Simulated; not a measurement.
# BN: convergence and cost, part 2 of 4

The task, for BN: test the fraction of exact exchange in PBE0, then test the k mesh of PBE0.

DFT PBE, scalar-relativistic, plane waves, PAW for the base; runs at other levels say so in their headings and inputs. Earlier steps stand in the parts before. Steps at another level of theory say so in their titles or inputs.

## Step 5: Fraction of exact exchange in PBE0 set to 0.25

input.yaml

```yaml
crystal:
  lattice:
    - [0.0, 3.49531583, 2.16609124]
    - [1.2516321, 0.0, 2.16609124]
    - [1.2516321, 3.49531583, 0.0]
  atoms:
    - { symbol: B, position: [4.865e-05, 4.865e-05, 0.99995135] }
    - { symbol: "N", position: [0.66665134, 0.66665134, 0.33334866] }
basis:
  ecutwfc: 420
kpoints:
  mp_grid: { grid: [8, 8, 8] }
hamiltonian:
  xc: { preset: pbe0, exx: 0.25 }
scf:
  occupations: { method: gaussian, width: 0.02 }
output:
  forces: true
  stress: true
  eigenvalues: true
```

On the command line:

```
dft run input.yaml --threads 1 --pin off --max-ram 2560MiB --backend cpu --events-out ev --progress --plain --runs-dir out
```

The program printed:

```text
Warning: output.stress: scf.convergence.dr2_threshold = 1e-7 eV (the SCF's general default) is looser than the 2e-10 eV advised for a printed stress (1e-10 eV for each atom of the cell: 2). What an SCF threshold leaves in a stress goes as its square root, and in the free energy as the threshold itself, and one threshold admits the most on a small cell: of the crystals measured, under no hybrid functional and no lock of the moments, on runs that ended without the residual-converged pass, on stresses that held no estimate of that error, the worst erred by over 100 MPa in a component at 1e-7 eV an atom and by under 5 at 1e-10. Set scf.convergence.dr2_threshold to 2e-10 eV or tighter. The threshold is an SCF's pass mark: one that does not reach it within its budget of iterations ends unconverged, or closes short of it on a stop that the run arms, and scf.convergence.dr2_threshold's page says what that costs each kind of run
Warning: output.stress: scf.exx.energy_threshold = 1e-6 eV is looser than the 2e-8 eV advised for a stress under a hybrid functional (1e-8 eV for each atom of the cell: 2). Every SCF of the exchange loop can meet its threshold on dr2 while the loop round them stops early: no threshold on dr2 bounds what that leaves in the stress. Set scf.exx.energy_threshold to 2e-8 eV or tighter. The threshold is the loop's pass mark: a loop that does not reach it within its budget of cycles ends unconverged, and scf.exx.energy_threshold's page has the law
Warning: RAYON_NUM_THREADS=1 ignored (pool sized by the plan → 1); use --threads N
Engine: dft, x86_64-unknown-linux-gnu
Pseudopotentials: kind: paw
Pseudopotential: B, paw, valence charge 3, recommended cutoff 420 eV (normal), B.paw
Pseudopotential: N, paw, valence charge 5, recommended cutoff 420 eV (normal), N.paw
Functional definition: unnamed
  parameter a_1 = 0.25
  exchange = (1 - a_1)*pbe_x + a_1*exact_x
  correlation = pbe_c
Crystal: 2 atoms, lattice volume = 18.953 Å³
Basis set: ecut = 420 eV, 365 PW (Γ), exchange–correlation on 60×36×50 points (8 copies of the dense FFT grid, shifted against one another)
Bands: 8, of which v1, the nominal top of the filled ones, is band 4 counted from 1 (3 counted from 0)
Symmetry: 4 space group operations
Space group: Fmm2 (ITA 42), of the structure as read, at distance tolerance 2.7e-5 Å
k-points: 95 of 512 (time reversal used)
Non-local potential: B, projectors of the file, l = 0: 2, l = 1: 2, l = 2: 1
Non-local potential: N, projectors of the file, l = 0: 2, l = 1: 2, l = 2: 1
PAW form: soft (Blöchl's): semilocal exchange-correlation on the pseudo side does not see the compensation charge
PAW frozen core: B, regenerated for the run's functional, and the local potential with it (the file was generated under x = pbe(κ = 0.804, μ = 0.2195149727645171), c = pbe(β = 0.06672455060314922))
PAW frozen core: N, regenerated for the run's functional, and the local potential with it (the file was generated under x = pbe(κ = 0.804, μ = 0.2195149727645171), c = pbe(β = 0.06672455060314922))
PAW one-centre angular grid: B, 110 points (default); XC on 64 Gauss nodes
PAW one-centre angular grid: N, 110 points (default); XC on 64 Gauss nodes
Initial density: superposition of atomic densities (neutral atoms: chi_scale 0, normalization atom), corrected by the library's trained network
Initial wavefunctions: pseudopotential atomic-orbital guess
Functional: x = pbe(κ = 0.804, μ = 0.2195149727645171), c = pbe(β = 0.06672455060314922), warm-up for x = 0.75 pbe(κ = 0.804, μ = 0.2195149727645171) + 0.25 exact, c = pbe(β = 0.06672455060314922)
SCF iter   1: F=—  HF=-542.411836 eV  |F-HF|=—  |Δ(HF+E_count)|=         —  Δρ=1.95e-3  dr2=2.88e-4  ethr=1.77e-3  ⟨swp⟩=2.1  Hψ=5295  notcnv=0
preconditioner: auto → none  [insulator: Δε(μ)=3.814 eV  Ē_g=18.469 eV  σ=0.020 eV  W_gap=1.00  n_scr=2 (ndim 8)  ℏωp=24.1 eV  f_vac=0.044  D(μ)=0.00/eV (n_scr^D=0)]
SCF iter   2: F=-542.412582 eV  HF=-542.412382 eV  |F-HF|=2.00e-4  |Δ(HF+E_count)|=   5.46e-4  Δρ=8.55e-4  dr2=3.62e-5  ethr=3.60e-6  ⟨swp⟩=3.4  Hψ=1831  notcnv=0  defer=7
SCF 1 stopped early in 2 iterations: F = -542.412582 eV  dr2 = 3.62e-5
Initial density: handed on by an earlier stage of this run
Initial wavefunctions: those handed on with the density
Functional: x = 0.75 pbe(κ = 0.804, μ = 0.2195149727645171) + 0.25 exact, c = pbe(β = 0.06672455060314922)
Frozen-core exchange: fock
SCF iter   1: F=—  HF=-542.636196 eV  |F-HF|=—  |Δ(HF+E_count)|=         —  Δρ=7.37e-3  dr2=6.98e-3  ethr=4.53e-6  ⟨swp⟩=6.5  Hψ=3665  notcnv=0
preconditioner: auto → none  [insulator: Δε(μ)=5.782 eV  Ē_g=21.626 eV  σ=0.020 eV  W_gap=1.00  n_scr=2 (ndim 8)  ℏωp=24.1 eV  f_vac=0.042  D(μ)=0.00/eV (n_scr^D=0)]
SCF iter   2: F=—  HF=-542.633917 eV  |F-HF|=—  |Δ(HF+E_count)|=   2.28e-3  Δρ=3.45e-3  dr2=1.43e-3  ethr=4.53e-6  ⟨swp⟩=3.3  Hψ=2133  notcnv=0  defer=1
SCF iter   3: F=—  HF=-542.637936 eV  |F-HF|=—  |Δ(HF+E_count)|=   4.02e-3  Δρ=1.90e-3  dr2=6.10e-4  ethr=4.53e-6  ⟨swp⟩=3.3  Hψ=1821  notcnv=0  defer=8
iter 4 solved again at ethr=6.36e-8 eV; its pass at ethr=4.53e-6 eV (dr2=5.09e-6 eV) is discarded
SCF iter   4: F=—  HF=-542.637753 eV  |F-HF|=—  |Δ(HF+E_count)|=   1.83e-4  Δρ=2.42e-4  dr2=2.82e-5  ethr=6.36e-8  ⟨swp⟩=2.8  Hψ=2836  notcnv=0
SCF iter   5: F=—  HF=-542.637852 eV  |F-HF|=—  |Δ(HF+E_count)|=   9.93e-5  Δρ=3.32e-4  dr2=1.91e-5  ethr=6.36e-8  ⟨swp⟩=3.1  Hψ=1480  notcnv=0  defer=2
SCF iter   6: F=-542.637847 eV  HF=-542.637847 eV  |F-HF|=1.23e-8  |Δ(HF+E_count)|=   5.16e-6  Δρ=2.87e-5  dr2=1.29e-6  ethr=6.36e-8  ⟨swp⟩=3.0  Hψ=1538  notcnv=0
SCF 2 stopped early in 6 iterations: F = -542.637847 eV  dr2 = 1.29e-6
  Residual-converged pass: ⟨swp⟩=3.3  Hψ=1551  notcnv=0  max |occ|·‖R‖ = 6.6e-6 eV (tolerance 6.7e-6 eV)  dr2=1.29e-6  dr2_onsite=6.45e-9  max |Δocc| = 0.0e0
hybrid outer 1: dexx = +4.264e-3 eV, tail = 9.57e-6 eV
Frozen-core exchange: fock
SCF iter   1: F=—  HF=-542.637907 eV  |F-HF|=—  |Δ(HF+E_count)|=         —  Δρ=7.01e-5  dr2=6.35e-7  ethr=5.98e-7  ⟨swp⟩=3.8  Hψ=1890  notcnv=0
preconditioner: auto → none  [insulator: Δε(μ)=5.796 eV  Ē_g=21.627 eV  σ=0.020 eV  W_gap=1.00  n_scr=2 (ndim 8)  ℏωp=24.1 eV  f_vac=0.046  D(μ)=0.00/eV (n_scr^D=0)]
SCF iter   2: F=—  HF=-542.637907 eV  |F-HF|=—  |Δ(HF+E_count)|=   1.46e-7  Δρ=1.64e-5  dr2=7.98e-8  ethr=6.77e-9  ⟨swp⟩=3.0  Hψ=1384  notcnv=0
SCF iter   3: F=—  HF=-542.637907 eV  |F-HF|=—  |Δ(HF+E_count)|=   2.38e-7  Δρ=1.31e-5  dr2=1.94e-8  ethr=1.83e-10  ⟨swp⟩=3.3  Hψ=1704  notcnv=0  defer=4
SCF iter   4: F=-542.637907 eV  HF=-542.637907 eV  |F-HF|=2.01e-10  |Δ(HF+E_count)|=   2.90e-9  Δρ=3.38e-6  dr2=6.82e-10  ethr=1.83e-10  ⟨swp⟩=3.0  Hψ=1328  notcnv=0  defer=4
SCF 3 converged in 4 iterations: F = -542.637907 eV  dr2 = 6.82e-10
  Residual-converged pass: ⟨swp⟩=3.4  Hψ=1567  notcnv=0  max |occ|·‖R‖ = 4.4e-7 eV (tolerance 4.4e-7 eV)  dr2=6.61e-10  dr2_onsite=1.03e-10  max |Δocc| = 0.0e0
hybrid outer 2: dexx = +3.366e-7 eV, tail = 4.63e-9 eV, Δε = 2.51e-3 eV (about 6.35e-5 eV left of the loop's levels), ΔF = 8.40e-5 eV/Å (tail 1.38e-4)
hybrid SCF converged: 2 outer / 10 inner (+2 warm-up), last move |dexx| = 3.37e-7 eV, tail = 4.63e-9 eV
Stability not checked: this state was not tested for a lower state beside it, because the functional holds exact exchange (a hybrid, or Hartree-Fock), whose exchange loop this test does not read (fock_operator; see scf.lower_state_search)
Free energy (F): -542.637907 eV
Frozen-core exchange: fock
Harris-Foulkes:  -542.637907 eV  (|F-HF|=2.01e-10)
Internal energy: -542.637907 eV  (E = F + TS)
E sigma→0 (E₀):  -542.637907 eV
Fermi energy:    6.079206 eV
--- Per-component energies (eV) ---
  E_band       = -38.943690
  E_kinetic    = 183.499400
  E_local      = -372.720862  (includes V_loc(G=0)·N_el)
  E_nonlocal   = 56.885800
  E_hartree    = 123.252699
  E_xc         = -71.454946
  E_vxc        = -88.595255  (∫ρ·V_xc dr)
  E_exx        = -22.707202  (= α·E_x^exact, valence–valence)
  E_paw        = -205.074899  (= ΣΔE_a)
  E_vpaw       = -19.103577  (= ΣTr[D̂ρ^β])
  E_aug_tail   = 0.000099  (compensation charges beyond the density's cutoff)
  E_ewald      = -234.283781
  E_core_change = -0.034215  (= ΣΔE_core)
  E_smearing   = -0.000000  (= −TS)
  E_closure    = -0.000000  (closes the sum)
  Σ components = -542.637907   (vs F -542.637907, Δ=-1.14e-13)
--- Forces (eV/Å), atoms counted from 1 ---
  atom   1  B     -0.00000000     0.00000000     0.00978095
  atom   2  N      0.00000000    -0.00000000    -0.00977917
  max |Σ_I F_I| component: 1.78e-6 eV/Å
--- Stress (GPa, compression-positive) ---
       -3.004031       0.000000       0.000000
        0.000000       1.300536      -0.000000
        0.000000      -0.000000      -2.996454
  P = ⅓ Tr σ = -1.5666 GPa (-15.666 kbar)
--- Band table (eV; the first three rows and the last of 95) ---
  k-point 0: bands = ["-16.5636", "-1.7916", "1.4550", "1.4635", "9.8673", "17.1963", "17.2644", "19.1452"]
  k-point 1: bands = ["-16.2277", "-1.4523", "0.1643", "0.8706", "10.5708", "17.0235", "17.9567", "18.5944"]
  k-point 2: bands = ["-15.2701", "-2.6487", "-0.4362", "-0.2963", "12.2351", "15.1976", "16.7114", "22.0011"]
  k-point 94: bands = ["-13.1615", "-6.8985", "-1.5806", "2.5830", "11.1799", "14.8284", "17.4942", "19.0107"]
```

Wall time 55 s (1 thread of Intel Xeon at 2.70GHz, shared host); peak memory 1.3 GiB.

Read-out: -271.3190 eV/atom at zero smearing, pressure -1.57 GPa, largest force 0.010 eV/Å and a gap of 5.80 eV on the mesh.

## Step 6: Fraction of exact exchange in PBE0 set to 0.35

Edit input.yaml of step 5 so:

```diff
@@ -13,3 +13,3 @@
 hamiltonian:
-  xc: { preset: pbe0, exx: 0.25 }
+  xc: { preset: pbe0, exx: 0.35 }
 scf:
```

On the command line:

```
dft run input.yaml --threads 1 --pin off --max-ram 2560MiB --backend cpu --events-out ev --progress --plain --runs-dir out
```

The program printed:

```text
Warning: output.stress: scf.convergence.dr2_threshold = 1e-7 eV (the SCF's general default) is looser than the 2e-10 eV advised for a printed stress (1e-10 eV for each atom of the cell: 2). What an SCF threshold leaves in a stress goes as its square root, and in the free energy as the threshold itself, and one threshold admits the most on a small cell: of the crystals measured, under no hybrid functional and no lock of the moments, on runs that ended without the residual-converged pass, on stresses that held no estimate of that error, the worst erred by over 100 MPa in a component at 1e-7 eV an atom and by under 5 at 1e-10. Set scf.convergence.dr2_threshold to 2e-10 eV or tighter. The threshold is an SCF's pass mark: one that does not reach it within its budget of iterations ends unconverged, or closes short of it on a stop that the run arms, and scf.convergence.dr2_threshold's page says what that costs each kind of run
Warning: output.stress: scf.exx.energy_threshold = 1e-6 eV is looser than the 2e-8 eV advised for a stress under a hybrid functional (1e-8 eV for each atom of the cell: 2). Every SCF of the exchange loop can meet its threshold on dr2 while the loop round them stops early: no threshold on dr2 bounds what that leaves in the stress. Set scf.exx.energy_threshold to 2e-8 eV or tighter. The threshold is the loop's pass mark: a loop that does not reach it within its budget of cycles ends unconverged, and scf.exx.energy_threshold's page has the law
Warning: RAYON_NUM_THREADS=1 ignored (pool sized by the plan → 1); use --threads N
[... 5 set-up lines as earlier in the session ...]
  parameter a_1 = 0.35
[... 2 set-up lines as earlier in the session ...]
Crystal: 2 atoms, lattice volume = 18.953 Å³
Basis set: ecut = 420 eV, 365 PW (Γ), exchange–correlation on 60×36×50 points (8 copies of the dense FFT grid, shifted against one another)
Bands: 8, of which v1, the nominal top of the filled ones, is band 4 counted from 1 (3 counted from 0)
[... 2 set-up lines as earlier in the session ...]
k-points: 95 of 512 (time reversal used)
[... 9 set-up lines as earlier in the session ...]
Functional: x = pbe(κ = 0.804, μ = 0.2195149727645171), c = pbe(β = 0.06672455060314922), warm-up for x = 0.65 pbe(κ = 0.804, μ = 0.2195149727645171) + 0.35 exact, c = pbe(β = 0.06672455060314922)
SCF iter   1: F=—  HF=-542.410737 eV  |F-HF|=—  |Δ(HF+E_count)|=         —  Δρ=1.98e-3  dr2=3.04e-4  ethr=1.77e-3  ⟨swp⟩=2.1  Hψ=5295  notcnv=0
preconditioner: auto → none  [insulator: Δε(μ)=3.814 eV  Ē_g=18.469 eV  σ=0.020 eV  W_gap=1.00  n_scr=2 (ndim 8)  ℏωp=24.1 eV  f_vac=0.044  D(μ)=0.00/eV (n_scr^D=0)]
SCF iter   2: F=-542.411477 eV  HF=-542.411278 eV  |F-HF|=1.98e-4  |Δ(HF+E_count)|=   5.41e-4  Δρ=8.60e-4  dr2=3.77e-5  ethr=3.80e-6  ⟨swp⟩=3.4  Hψ=1828  notcnv=0  defer=7
SCF 1 stopped early in 2 iterations: F = -542.411477 eV  dr2 = 3.77e-5
[... 2 set-up lines as earlier in the session ...]
Functional: x = 0.65 pbe(κ = 0.804, μ = 0.2195149727645171) + 0.35 exact, c = pbe(β = 0.06672455060314922)
Frozen-core exchange: fock
SCF iter   1: F=—  HF=-542.739501 eV  |F-HF|=—  |Δ(HF+E_count)|=         —  Δρ=9.76e-3  dr2=1.17e-2  ethr=4.71e-6  ⟨swp⟩=6.6  Hψ=3787  notcnv=0
preconditioner: auto → none  [insulator: Δε(μ)=6.559 eV  Ē_g=22.881 eV  σ=0.020 eV  W_gap=1.00  n_scr=2 (ndim 8)  ℏωp=24.1 eV  f_vac=0.042  D(μ)=0.00/eV (n_scr^D=0)]
SCF iter   2: F=—  HF=-542.735030 eV  |F-HF|=—  |Δ(HF+E_count)|=   4.47e-3  Δρ=4.50e-3  dr2=3.24e-3  ethr=4.71e-6  ⟨swp⟩=3.5  Hψ=2247  notcnv=0  defer=1
SCF iter   3: F=—  HF=-542.744314 eV  |F-HF|=—  |Δ(HF+E_count)|=   9.28e-3  Δρ=2.73e-3  dr2=1.36e-3  ethr=4.71e-6  ⟨swp⟩=3.5  Hψ=2198  notcnv=0  defer=6
iter 4 solved again at ethr=1.83e-7 eV; its pass at ethr=4.71e-6 eV (dr2=1.46e-5 eV) is discarded
SCF iter   4: F=—  HF=-542.743870 eV  |F-HF|=—  |Δ(HF+E_count)|=   4.44e-4  Δρ=3.74e-4  dr2=1.12e-4  ethr=1.83e-7  ⟨swp⟩=2.0  Hψ=3021  notcnv=0
SCF iter   5: F=—  HF=-542.744222 eV  |F-HF|=—  |Δ(HF+E_count)|=   3.52e-4  Δρ=5.76e-4  dr2=6.18e-5  ethr=1.83e-7  ⟨swp⟩=3.2  Hψ=1630  notcnv=0  defer=3
SCF iter   6: F=—  HF=-542.744238 eV  |F-HF|=—  |Δ(HF+E_count)|=   1.61e-5  Δρ=3.24e-4  dr2=1.53e-5  ethr=1.83e-7  ⟨swp⟩=2.7  Hψ=1245  notcnv=0  defer=6
SCF iter   7: F=-542.744234 eV  HF=-542.744234 eV  |F-HF|=1.87e-7  |Δ(HF+E_count)|=   3.39e-6  Δρ=5.07e-5  dr2=6.30e-7  ethr=1.83e-7  ⟨swp⟩=3.0  Hψ=1479  notcnv=0  defer=2
SCF 2 stopped early in 7 iterations: F = -542.744234 eV  dr2 = 6.30e-7
  Residual-converged pass: ⟨swp⟩=3.5  Hψ=1578  notcnv=0  max |occ|·‖R‖ = 6.5e-6 eV (tolerance 6.7e-6 eV)  dr2=6.32e-7  dr2_onsite=1.15e-8  max |Δocc| = 0.0e0
hybrid outer 1: dexx = +1.152e-2 eV, tail = 2.71e-5 eV
Frozen-core exchange: fock
SCF iter   1: F=—  HF=-542.744382 eV  |F-HF|=—  |Δ(HF+E_count)|=         —  Δρ=1.01e-4  dr2=9.08e-7  ethr=1.70e-6  ⟨swp⟩=3.3  Hψ=1856  notcnv=0
preconditioner: auto → none  [insulator: Δε(μ)=6.611 eV  Ē_g=22.887 eV  σ=0.020 eV  W_gap=1.00  n_scr=2 (ndim 8)  ℏωp=24.1 eV  f_vac=0.047  D(μ)=0.00/eV (n_scr^D=0)]
SCF iter   2: F=—  HF=-542.744382 eV  |F-HF|=—  |Δ(HF+E_count)|=   1.23e-7  Δρ=3.20e-5  dr2=7.86e-8  ethr=1.07e-8  ⟨swp⟩=3.0  Hψ=1477  notcnv=0  defer=2
SCF iter   3: F=—  HF=-542.744382 eV  |F-HF|=—  |Δ(HF+E_count)|=   2.65e-8  Δρ=1.40e-5  dr2=2.39e-8  ethr=8.83e-10  ⟨swp⟩=3.1  Hψ=1612  notcnv=0  defer=3
SCF iter   4: F=—  HF=-542.744382 eV  |F-HF|=—  |Δ(HF+E_count)|=   3.51e-9  Δρ=7.76e-6  dr2=9.16e-9  ethr=2.93e-10  ⟨swp⟩=3.0  Hψ=1689  notcnv=0  defer=2
SCF iter   5: F=-542.744382 eV  HF=-542.744382 eV  |F-HF|=1.99e-9  |Δ(HF+E_count)|=   2.35e-9  Δρ=3.95e-6  dr2=2.29e-9  ethr=1.11e-10  ⟨swp⟩=2.3  Hψ=1366  notcnv=0  defer=4
SCF 3 converged in 5 iterations: F = -542.744382 eV  dr2 = 2.29e-9
  Residual-converged pass: ⟨swp⟩=3.6  Hψ=1596  notcnv=0  max |occ|·‖R‖ = 4.4e-7 eV (tolerance 4.4e-7 eV)  dr2=2.11e-9  dr2_onsite=1.52e-10  max |Δocc| = 0.0e0
hybrid outer 2: dexx = +6.268e-7 eV, tail = 2.32e-8 eV, Δε = 3.21e-3 eV (about 1.06e-4 eV left of the loop's levels), ΔF = 1.39e-4 eV/Å (tail 2.67e-4)
hybrid SCF converged: 2 outer / 12 inner (+2 warm-up), last move |dexx| = 6.27e-7 eV, tail = 2.32e-8 eV
Stability not checked: this state was not tested for a lower state beside it, because the functional holds exact exchange (a hybrid, or Hartree-Fock), whose exchange loop this test does not read (fock_operator; see scf.lower_state_search)
Free energy (F): -542.744382 eV
Frozen-core exchange: fock
Harris-Foulkes:  -542.744382 eV  (|F-HF|=1.99e-9)
Internal energy: -542.744382 eV  (E = F + TS)
E sigma→0 (E₀):  -542.744382 eV
Fermi energy:    5.993359 eV
--- Per-component energies (eV) ---
  E_band       = -45.292052
  E_kinetic    = 183.531544
  E_local      = -372.401825  (includes V_loc(G=0)·N_el)
  E_nonlocal   = 56.518103
  E_hartree    = 123.293313
  E_xc         = -63.127802
  E_vxc        = -78.240727  (∫ρ·V_xc dr)
  E_exx        = -31.827695  (= α·E_x^exact, valence–valence)
  E_paw        = -204.398438  (= ΣΔE_a)
  E_vpaw       = -17.630941  (= ΣTr[D̂ρ^β])
  E_aug_tail   = 0.000099  (compensation charges beyond the density's cutoff)
  E_ewald      = -234.283781
  E_core_change = -0.047902  (= ΣΔE_core)
  E_smearing   = -0.000000  (= −TS)
  E_closure    = 0.000003  (closes the sum)
  Σ components = -542.744382   (vs F -542.744382, Δ=1.14e-13)
--- Forces (eV/Å), atoms counted from 1 ---
  atom   1  B     -0.00000000     0.00000000     0.00987634
  atom   2  N      0.00000000    -0.00000000    -0.00987776
  max |Σ_I F_I| component: 1.43e-6 eV/Å
--- Stress (GPa, compression-positive) ---
       -5.615680       0.000000       0.000000
        0.000000       1.112283      -0.000000
        0.000000      -0.000000      -5.622056
  P = ⅓ Tr σ = -3.3752 GPa (-33.752 kbar)
--- Band table (eV; the first three rows and the last of 95) ---
  k-point 0: bands = ["-17.7773", "-2.4524", "0.8632", "0.8721", "10.1364", "17.7287", "17.8005", "19.8763"]
  k-point 1: bands = ["-17.4311", "-2.0993", "-0.4662", "0.2633", "10.8488", "17.5344", "18.6292", "19.1632"]
  k-point 2: bands = ["-16.4443", "-3.3718", "-1.0433", "-0.9382", "12.5509", "15.7416", "17.1833", "22.6592"]
  k-point 94: bands = ["-14.2749", "-7.7580", "-2.2634", "2.0736", "11.6167", "15.2580", "17.8526", "19.3984"]
```

Wall time 68 s (1 thread of Intel Xeon at 2.70GHz, shared host); peak memory 1.3 GiB.

This run gives -271.3722 eV/atom at zero smearing, pressure -3.38 GPa, largest force 0.010 eV/Å and a gap of 6.61 eV on the mesh.

## Step 7: The sweep of the fraction of exact exchange in PBE0 side by side

The atoms stay where they are; pressure is positive in compression.

| fraction of exact exchange in PBE0 | gap on the mesh (eV) | pressure (GPa) | CPU time | time against the first |
| --- | --- | --- | --- | --- |
| 0.1 | 4.60 | 1.3 | 54 s | 1 |
| 0.15 | 5.00 | 0.3 | 49 s | 0.9 |
| 0.25 | 5.80 | -1.6 | 55 s | 1 |
| 0.35 | 6.61 | -3.4 | 68 s | 1.2 |

Times: CPU seconds on a shared machine, a rough guide.

[end of part 2 of 4]
